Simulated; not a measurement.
# Ge2P: properties of a relaxed candidate

The task, for Ge2P: compute bands, density of states and charges.

Program: an electronic-structure code. Level of theory: DFT PBE, scalar-relativistic, plane waves, PAW. These are calculated values, not measurements.

3 further runs of the same task are left out: 1 that didn't finish, 2 set aside as unsound or not needed. Runs told in other sessions of the task aren't counted.

## (1) The starting structure

It takes space group P6_3/mmc (No. 194, hexagonal). The conventional cell has a = 3.516 Å, b = 3.516 Å, c = 11.997 Å, α = 90.00°, β = 90.00°, γ = 120.00°. Ge (site symmetry 3m) has 3 P at 2.56 Å and 1 Ge at 2.89 Å in its first shell of neighbours. Around P (site symmetry -6m2) lie 6 Ge at 2.56 Å.

As a file:

```cif
data_structure
_symmetry_space_group_name_H-M 'P 1'
_symmetry_Int_Tables_number 1
_cell_length_a 3.5161
_cell_length_b 3.5161
_cell_length_c 11.9970
_cell_angle_alpha 90.000
_cell_angle_beta 90.000
_cell_angle_gamma 120.000
_cell_volume 128.45
loop_
_atom_site_label
_atom_site_type_symbol
_atom_site_fract_x
_atom_site_fract_y
_atom_site_fract_z
_atom_site_occupancy
Ge1 Ge 0.00000 0.00000 0.37972 1
Ge2 Ge 0.00000 0.00000 0.12028 1
Ge3 Ge 0.00000 0.00000 0.87972 1
Ge4 Ge 0.00000 0.00000 0.62028 1
P1 P 0.66667 0.33333 0.25000 1
P2 P 0.33333 0.66667 0.75000 1
```

It is the end of an earlier relaxation with the same method, from a database cell with other species swapped in; it is a trial structure. At a tolerance of 0.05 Å it has space group P6_3/mmc (No. 194); it has 21.41 Å³/atom, an uncorrected energy of +0.29 eV/atom over the elements.

## (2) Bands, states and charges

input.yaml reads:

```yaml
crystal:
  lattice:
    - [3.5161157087, 0.0, 0.0]
    - [-1.7580578543, 3.0450455264, 0.0]
    - [0.0, 0.0, 11.9969812995]
  atoms:
    - { symbol: Ge, position: [0.0, 0.0, 0.3797212916] }
    - { symbol: Ge, position: [0.0, 0.0, 0.1202787084] }
    - { symbol: Ge, position: [0.0, 0.0, 0.8797212916] }
    - { symbol: Ge, position: [0.0, 0.0, 0.6202787084] }
    - { symbol: P, position: [0.6666666667, 0.3333333333, 0.25] }
    - { symbol: P, position: [0.3333333333, 0.6666666667, 0.75] }
basis:
  ecutwfc: 420
kpoints:
  mp_grid: { grid: [12, 12, 4] }
  band_path:
    path:
      - [[0.0, 0.0, 0.0], [0.5, 0.0, 0.0], [0.33333333, 0.33333333, 0.0], [0.0, 0.0, 0.0], [0.0, 0.0, 0.5], [0.5, 0.0, 0.5], [0.33333333, 0.33333333, 0.5], [0.0, 0.0, 0.5]]
      - [[0.5, 0.0, 0.5], [0.5, 0.0, 0.0]]
      - [[0.33333333, 0.33333333, 0.5], [0.33333333, 0.33333333, 0.0]]
    npoints: 14
hamiltonian:
  xc: pbe
scf:
  occupations: { method: gaussian, width: 0.1 }
  n_extra_bands: 15
output:
  forces: true
  stress: true
  eigenvalues: true
  populations: true
  dos: { projected: true, de: 0.02, nscf_kmesh: { grid: [15, 15, 5] } }
  bader: true
  write_density: true
  write_potential: true
  elf: true
  volumetric_format: npy
```

Started as:

```console
dft run input.yaml --threads 1 --pin off --max-ram 2560MiB --backend cpu --events-out ev --progress --plain --runs-dir out
```

Output:

```text
Warning: RAYON_NUM_THREADS=1 ignored (pool sized by the plan → 1); use --threads N
scf.n_extra_bands = 15 over 33 filled bands (N_el = 66.0): the run solves 48 bands
Engine: dft, x86_64-unknown-linux-gnu
Pseudopotentials: kind: paw
Pseudopotential: Ge, paw, valence charge 14, recommended cutoff 420 eV (normal), Ge.paw
Pseudopotential: P, paw, valence charge 5, recommended cutoff 420 eV (normal), P.paw
Functional definition: PBE
  parameter kappa = 0.804
  parameter beta = 0.06672455060314922
  exchange = pbe_x(kappa = kappa, mu = beta*pi^2/3)
  correlation = pbe_c(beta = beta)
Crystal: 6 atoms, lattice volume = 128.448 Å³
Basis set: ecut = 420 eV, 2507 PW (Γ), exchange–correlation on 48×48×162 points (8 copies of the dense FFT grid, shifted against one another)
Bands: 48, of which v1, the nominal top of the filled ones, is band 33 counted from 1 (32 counted from 0)
Symmetry: 24 space group operations
Space group: P63/mmc (ITA 194), of the structure as read, at distance tolerance 5.0e-5 Å
k-points: 57 of 576
Non-local potential: Ge, projectors of the file, l = 0: 2, l = 1: 2, l = 2: 3, l = 3: 1
Non-local potential: P, projectors of the file, l = 0: 2, l = 1: 2, l = 2: 2
PAW form: soft (Blöchl's): semilocal exchange-correlation on the pseudo side does not see the compensation charge
PAW one-centre angular grid: Ge, 590 points (default); XC on 64 Gauss nodes
PAW one-centre angular grid: P, 110 points (default); XC on 64 Gauss nodes
Initial density: superposition of atomic densities (neutral atoms: chi_scale 0, normalization atom), corrected by the library's trained network
Initial wavefunctions: pseudopotential atomic-orbital guess
Functional: x = pbe(κ = 0.804, μ = 0.2195149727645171), c = pbe(β = 0.06672455060314922)
SCF iter   1: F=—  HF=-18689.566996 eV  |F-HF|=—  |Δ(HF+E_count)|=         —  Δρ=2.35e-3  dr2=4.34e-3  ethr=1.77e-3  ⟨swp⟩=7.5  Hψ=12536  notcnv=0  defer=118
preconditioner: auto → Kerker (q_TF=auto, 2.442 Å⁻¹)  [metal: Δε(μ)=0.026 eV  Ē_g=21.878 eV  σ=0.100 eV  W_gap=0.14  n_scr=38 (ndim 8)  ℏωp=26.6 eV  f_vac=0.000  D(μ)=3.18/eV (n_scr^D=14)]
SCF iter   2: F=—  HF=-18689.565699 eV  |F-HF|=—  |Δ(HF+E_count)|=   1.30e-3  Δρ=1.46e-3  dr2=1.91e-3  ethr=6.57e-6  ⟨swp⟩=3.1  Hψ=5102  notcnv=0  defer=137
SCF iter   3: F=—  HF=-18689.566280 eV  |F-HF|=—  |Δ(HF+E_count)|=   5.81e-4  Δρ=6.14e-4  dr2=3.15e-4  ethr=2.89e-6  ⟨swp⟩=2.0  Hψ=4175  notcnv=0  defer=137
SCF iter   4: F=—  HF=-18689.565960 eV  |F-HF|=—  |Δ(HF+E_count)|=   3.20e-4  Δρ=2.35e-4  dr2=6.62e-5  ethr=4.78e-7  ⟨swp⟩=2.0  Hψ=4164  notcnv=0  defer=137
SCF iter   5: F=—  HF=-18689.565828 eV  |F-HF|=—  |Δ(HF+E_count)|=   1.32e-4  Δρ=8.95e-5  dr2=2.14e-5  ethr=1.00e-7  ⟨swp⟩=2.0  Hψ=3480  notcnv=0  defer=137
SCF iter   6: F=—  HF=-18689.565826 eV  |F-HF|=—  |Δ(HF+E_count)|=   1.26e-6  Δρ=2.71e-5  dr2=1.93e-6  ethr=3.24e-8  ⟨swp⟩=2.0  Hψ=2730  notcnv=0  defer=137
SCF iter   7: F=—  HF=-18689.565826 eV  |F-HF|=—  |Δ(HF+E_count)|=   3.67e-7  Δρ=7.89e-6  dr2=2.12e-7  ethr=2.93e-9  ⟨swp⟩=3.0  Hψ=4262  notcnv=0  defer=137
SCF iter   8: F=-18689.565826 eV  HF=-18689.565826 eV  |F-HF|=9.75e-10  |Δ(HF+E_count)|=   2.38e-8  Δρ=2.29e-6  dr2=1.03e-8  ethr=1.52e-10  ⟨swp⟩=15.9  Hψ=19338  notcnv=0
SCF 1 converged in 8 iterations: F = -18689.565826 eV  dr2 = 1.03e-8
NSCF: frozen V_eff on 129 k-points
NSCF: frozen V_eff on 81 k-points
SCF converged after 8 iterations
Free energy (F): -18689.565826 eV
Harris-Foulkes:  -18689.565826 eV  (|F-HF|=9.75e-10)
Internal energy: -18689.549985 eV  (E = F + TS)
E sigma→0 (E₀):  -18689.557905 eV
Entropy (-TS):   -0.015841 eV (-2.640 meV/atom)
Fermi energy:    8.414315 eV
--- Per-component energies (eV) ---
  E_band       = -590.666427
  E_kinetic    = 578.647000
  E_local      = -9919.939723  (includes V_loc(G=0)·N_el)
  E_nonlocal   = 1727.249695
  E_hartree    = 4319.329376
  E_xc         = -423.579716
  E_vxc        = -377.145775  (∫ρ·V_xc dr)
  E_paw        = -9202.579473  (= ΣΔE_a)
  E_vpaw       = -1238.138598  (= ΣTr[D̂ρ^β])
  E_aug_tail   = 0.001191  (compensation charges beyond the density's cutoff)
  E_ewald      = -5768.678335
  E_smearing   = -0.015841  (= −TS)
  E_closure    = -0.000000  (closes the sum)
  Σ components = -18689.565826   (vs F -18689.565826, Δ=0.00e0)
--- Forces (eV/Å), atoms counted from 1 ---
  atom   1  Ge     0.00000000     0.00000000     0.00043707
  atom   2  Ge    -0.00000000     0.00000000    -0.00043707
  atom   3  Ge     0.00000000    -0.00000000     0.00043707
  atom   4  Ge    -0.00000000    -0.00000000    -0.00043707
  atom   5  P     -0.00000000     0.00000000    -0.00000000
  atom   6  P     -0.00000000    -0.00000000     0.00000000
  max |Σ_I F_I| component: 3.01e-17 eV/Å
--- Stress (GPa, compression-positive) ---
        0.001137       0.000000      -0.000000
        0.000000       0.001137       0.000000
       -0.000000       0.000000      -0.022013
  P = ⅓ Tr σ = -0.0066 GPa (-0.066 kbar)
--- Band table (eV; the first three rows and the last of 57) ---
  k-point 0: bands = ["-16.5161", "-16.4818", "-16.4786", "-16.4786", "-16.4704", "-16.4704", "-16.4679", "-16.4679", "-16.4668", "-16.4668", "-16.4631", "-16.4631", "-16.4584", "-16.4584", "-16.4577", "-16.4544", "-16.4544", "-16.4426", "-16.4426", "-16.4236", "-5.6296", "-5.4812", "-2.1300", "-0.9989", "1.1143", "4.2182", "5.4422", "7.5700", "7.5700", "7.6351", "7.6351", "9.4912", "9.7424", "10.6339", "11.6364", "11.6364", "11.6699", "11.6699", "12.0693", "12.0693", "12.5551", "12.5551", "13.6632", "14.5231", "15.3301", "16.7425", "17.1471", "17.2649"]
  k-point 1: bands = ["-16.5128", "-16.4907", "-16.4776", "-16.4776", "-16.4718", "-16.4718", "-16.4677", "-16.4677", "-16.4670", "-16.4670", "-16.4627", "-16.4627", "-16.4603", "-16.4603", "-16.4513", "-16.4513", "-16.4489", "-16.4438", "-16.4438", "-16.4269", "-5.6097", "-5.5050", "-2.0086", "-1.2447", "1.5077", "3.4422", "6.2856", "7.5792", "7.5792", "7.6253", "7.6253", "8.6995", "10.1782", "10.5919", "11.6365", "11.6365", "11.6571", "11.6571", "12.1437", "12.1437", "12.4834", "12.4834", "13.7430", "14.2841", "15.7684", "16.8759", "17.0808", "17.1900"]
  k-point 2: bands = ["-16.5036", "-16.5036", "-16.4749", "-16.4749", "-16.4749", "-16.4749", "-16.4674", "-16.4674", "-16.4674", "-16.4674", "-16.4619", "-16.4619", "-16.4619", "-16.4619", "-16.4469", "-16.4469", "-16.4469", "-16.4469", "-16.4360", "-16.4360", "-5.5593", "-5.5593", "-1.6771", "-1.6771", "2.3844", "2.3844", "7.5327", "7.5327", "7.6020", "7.6020", "7.6020", "7.6020", "10.4564", "10.4564", "11.6413", "11.6413", "11.6413", "11.6413", "12.3140", "12.3140", "12.3140", "12.3140", "13.9656", "13.9656", "16.5196", "16.5196", "17.1026", "17.1026"]
  k-point 56: bands = ["-16.4924", "-16.4924", "-16.4865", "-16.4865", "-16.4810", "-16.4810", "-16.4623", "-16.4623", "-16.4613", "-16.4613", "-16.4538", "-16.4538", "-16.4528", "-16.4528", "-16.4498", "-16.4498", "-16.4495", "-16.4495", "-16.4228", "-16.4228", "-2.1159", "-2.1159", "-0.9691", "-0.9691", "1.4428", "1.4428", "2.9496", "2.9496", "3.9827", "3.9827", "5.9739", "5.9739", "6.5640", "6.5640", "9.7123", "9.7123", "10.2643", "10.2643", "11.5982", "11.5982", "14.0049", "14.0049", "14.7644", "14.7644", "16.5330", "16.5330", "16.5465", "16.5465"]
--- Löwdin populations: 6 sites ---
  site symbol       q [e]
     0     Ge     13.9543
     1     Ge     13.9543
     2     Ge     13.9543
     3     Ge     13.9543
     4      P      4.9652
     5      P      4.9652
  spilling = 0.003826 (of n_electrons = 66.000000)
--- Bader charges: 6 sites ---
  site symbol  charge [e]  shift [e]
     0     Ge      0.3422     0.0009
     1     Ge      0.3422     0.0009
     2     Ge      0.3422     0.0009
     3     Ge      0.3422     0.0009
     4      P     -0.6844     0.0017
     5      P     -0.6844     0.0017
  estimated error of the sums over rays = 3.0e-4 e
```

It took 3.1 min on 1 thread of AMD EPYC (Zen 3), shared host; peak memory 0.72 GiB.

By site:

```
atom  Löwdin electrons  Bader charge (e)  Bader volume (Å³)
 Ge1             13.95             +0.34               22.3
 Ge2             13.95             +0.34               22.3
 Ge3             13.95             +0.34               22.3
 Ge4             13.95             +0.34               22.3
  P5              4.97             -0.68               19.7
  P6              4.97             -0.68               19.7
```

The Löwdin counts miss 0.25 of the 66 electrons, which the atomic orbitals do not span, so they are no charges.

bands.tsv at the labelled points (eV, zero at the Fermi level; the bands nearest the Fermi level):

| point | band 31 | band 32 | band 33 | band 34 | band 35 | band 36 | band 37 | band 38 |
| --- | --- | --- | --- | --- | --- | --- | --- | --- |
| Γ | -0.78 | 1.08 | 1.33 | 2.22 | 3.22 | 3.22 | 3.26 | 3.26 |
| M | -2.63 | -1.89 | -0.40 | 0.05 | 0.20 | 1.22 | 1.82 | 2.06 |
| K | -3.86 | -1.70 | -1.70 | -0.24 | 0.50 | 0.50 | 0.61 | 3.24 |
| Γ | -0.78 | 1.08 | 1.33 | 2.22 | 3.22 | 3.22 | 3.26 | 3.26 |
| A | -0.81 | -0.81 | 2.04 | 2.04 | 3.23 | 3.23 | 3.23 | 3.23 |
| L | -2.69 | -2.69 | -0.61 | -0.61 | 1.59 | 1.59 | 1.69 | 1.69 |
| H | -2.44 | -2.44 | -1.85 | -1.85 | 1.30 | 1.30 | 1.85 | 1.85 |
| A | -0.81 | -0.81 | 2.04 | 2.04 | 3.23 | 3.23 | 3.23 | 3.23 |
| L | -2.69 | -2.69 | -0.61 | -0.61 | 1.59 | 1.59 | 1.69 | 1.69 |
| M | -2.63 | -1.89 | -0.40 | 0.05 | 0.20 | 1.22 | 1.82 | 2.06 |
| H | -2.44 | -2.44 | -1.85 | -1.85 | 1.30 | 1.30 | 1.85 | 1.85 |
| K | -3.86 | -1.70 | -1.70 | -0.24 | 0.50 | 0.50 | 0.61 | 3.24 |

Counts of states by energy window (eV from the Fermi level), total and by projection:

```csv
from,to,total,Ge 4s,Ge 4p,P 3s,P 3p
-8,-7,2.24,1.29,0.30,0.23,0.39
-7,-6,1.14,0.60,0.18,0.18,0.16
-6,-5,0.65,0.16,0.17,0.09,0.22
-5,-4,3.31,0.29,1.65,0.06,1.29
-4,-3,3.07,0.34,1.43,0.05,1.21
-3,-2,2.83,0.39,1.14,0.05,1.21
-2,-1,2.40,0.36,1.13,0.04,0.82
-1,0,2.14,0.21,1.40,0.11,0.35
0,1,2.75,0.22,1.87,0.21,0.32
1,2,3.45,0.22,2.35,0.24,0.41
2,3,3.86,0.17,2.31,0.13,0.72
3,4,3.84,0.13,2.15,0.15,0.81
4,5,3.67,0.09,1.94,0.06,0.93
5,6,3.47,0.10,1.86,0.03,0.76
```

A further 48 or so states lie below the table's range.

Density in a lattice plane of the grid's cell (edges 3.52 and 12.00 Å, at 0.000 of the third edge), which holds Ge.

Ten even steps from '0' (0.03 e/Å³) to '9' (28.45 e/Å³):
```
00000000
91000001
41000001
00000000
00000000
00000000
41000001
91000001
00000000
00000000
00000000
91000001
41000001
00000000
00000000
00000000
41000001
91000001
00000000
00000000
```
Columns run along the first of these edges and rows up along the second, over one cell in 8 and 20 even steps from the bottom left corner. Atoms in the plane (fractional): Ge at (0.00, 0.38), Ge at (0.00, 0.12), Ge at (0.00, 0.88), Ge at (0.00, 0.62).

ELF in the same plane.

Ten even steps from '0' (0.00) to '9' (0.69):
```
77731377
02652562
02554552
44688864
12699962
44688864
02554552
02652562
77731377
76410146
77731377
02652562
02554552
44688864
12699962
44688864
02554552
02652562
77731377
66410146
```
Columns run along the first of these edges and rows up along the second, over one cell in 8 and 20 even steps from the bottom left corner. Atoms in the plane (fractional): Ge at (0.00, 0.38), Ge at (0.00, 0.12), Ge at (0.00, 0.88), Ge at (0.00, 0.62).

Both are smooth fields of the valence electrons: close to the nuclei they are not physical.

Outside the cores ELF peaks at 0.86 in the shell around P, 0.8 Å from P; 0.55 beside Ge, off the lines to its neighbours, 1.2 Å from Ge.

## (3) Changing settings: n_extra_bands 2

input.yaml reads:

```yaml
crystal:
  lattice:
    - [3.5161157087, 0.0, 0.0]
    - [-1.7580578543, 3.0450455264, 0.0]
    - [0.0, 0.0, 11.9969812995]
  atoms:
    - { symbol: Ge, position: [0.0, 0.0, 0.3797212916] }
    - { symbol: Ge, position: [0.0, 0.0, 0.1202787084] }
    - { symbol: Ge, position: [0.0, 0.0, 0.8797212916] }
    - { symbol: Ge, position: [0.0, 0.0, 0.6202787084] }
    - { symbol: P, position: [0.6666666667, 0.3333333333, 0.25] }
    - { symbol: P, position: [0.3333333333, 0.6666666667, 0.75] }
basis:
  ecutwfc: 420
kpoints:
  mp_grid: { grid: [12, 12, 4] }
hamiltonian:
  xc: pbe
scf:
  occupations: { method: gaussian, width: 0.1 }
  n_extra_bands: 2
output:
  forces: true
  eigenvalues: true
  stress: true
```

Started as:

```console
dft run input.yaml --threads 1 --pin off --max-ram 2560MiB --backend cpu --events-out ev --progress --plain --runs-dir out
```

Output (excerpt; [...] marks lines left out):

```text
Warning: RAYON_NUM_THREADS=1 ignored (pool sized by the plan → 1); use --threads N
scf.n_extra_bands = 2 over 33 filled bands (N_el = 66.0): the run solves 35 bands
[...]
[... 4 set-up lines as earlier in the session ...]
[...]
Crystal: 6 atoms, lattice volume = 128.448 Å³
Basis set: ecut = 420 eV, 2507 PW (Γ), exchange–correlation on 48×48×162 points (8 copies of the dense FFT grid, shifted against one another)
Bands: 35, of which v1, the nominal top of the filled ones, is band 33 counted from 1 (32 counted from 0)
[... 2 set-up lines as earlier in the session ...]
k-points: 57 of 576
[...]
SCF iter   1: F=—  HF=-18689.567536 eV  |F-HF|=—  |Δ(HF+E_count)|=         —  Δρ=2.35e-3  dr2=4.25e-3  ethr=1.77e-3  ⟨swp⟩=6.6  Hψ=7919  notcnv=0
[...]
SCF iter   8: F=-18689.565826 eV  HF=-18689.565826 eV  |F-HF|=4.10e-8  |Δ(HF+E_count)|=   1.62e-7  Δρ=4.79e-6  dr2=2.30e-8  ethr=1.52e-10  ⟨swp⟩=6.0  Hψ=7824  notcnv=0
[...]
SCF converged after 8 iterations
Free energy (F): -18689.565826 eV
[...]
E sigma→0 (E₀):  -18689.557905 eV
Entropy (-TS):   -0.015841 eV (-2.640 meV/atom)
Fermi energy:    8.414332 eV
[...]
--- Forces (eV/Å), atoms counted from 1 ---
  atom   1  Ge     0.00000000     0.00000000     0.00045515
  atom   2  Ge     0.00000000     0.00000000    -0.00045515
  atom   3  Ge     0.00000000    -0.00000000     0.00045515
  atom   4  Ge    -0.00000000    -0.00000000    -0.00045515
  atom   5  P      0.00000000     0.00000000    -0.00000000
  atom   6  P      0.00000000    -0.00000000     0.00000000
[...]
--- Stress (GPa, compression-positive) ---
        0.001114       0.000000      -0.000000
        0.000000       0.001114       0.000000
       -0.000000       0.000000      -0.021986
  P = ⅓ Tr σ = -0.0066 GPa (-0.066 kbar)
--- Band table (eV; the first three rows and the last of 57) ---
[...]
```

Wall time 33 s (1 thread of AMD EPYC (Zen 3), shared host); peak memory 0.5 GiB.

```
    run     ending  energy change  pressure (GPa)  gap (eV)  force (eV/Å)  cycles     time
 step 2  converged              0             0.0      0.00          0.00       8  3.1 min
variant  converged   0.0 meV/atom             0.0      0.00          0.00       8     33 s
```

Energy and cycle count are those of the reference, so the change (band count) left the result and the number of cycles as they were.

## (4) Summary of results

| quantity | value |
| --- | --- |
| gap | none (metal) |
| states at the Fermi level | 2.49 per eV per cell |
| Bader charges | Ge +0.34, P -0.68 e |

**Reading.** Bands cross the Fermi level: a metal at this level of theory. Of the projected weight within 0.25 eV of the Fermi level, the largest part is Ge 4p (68 %) and P 3p (14 %). Bader charges go up to 0.7 e.
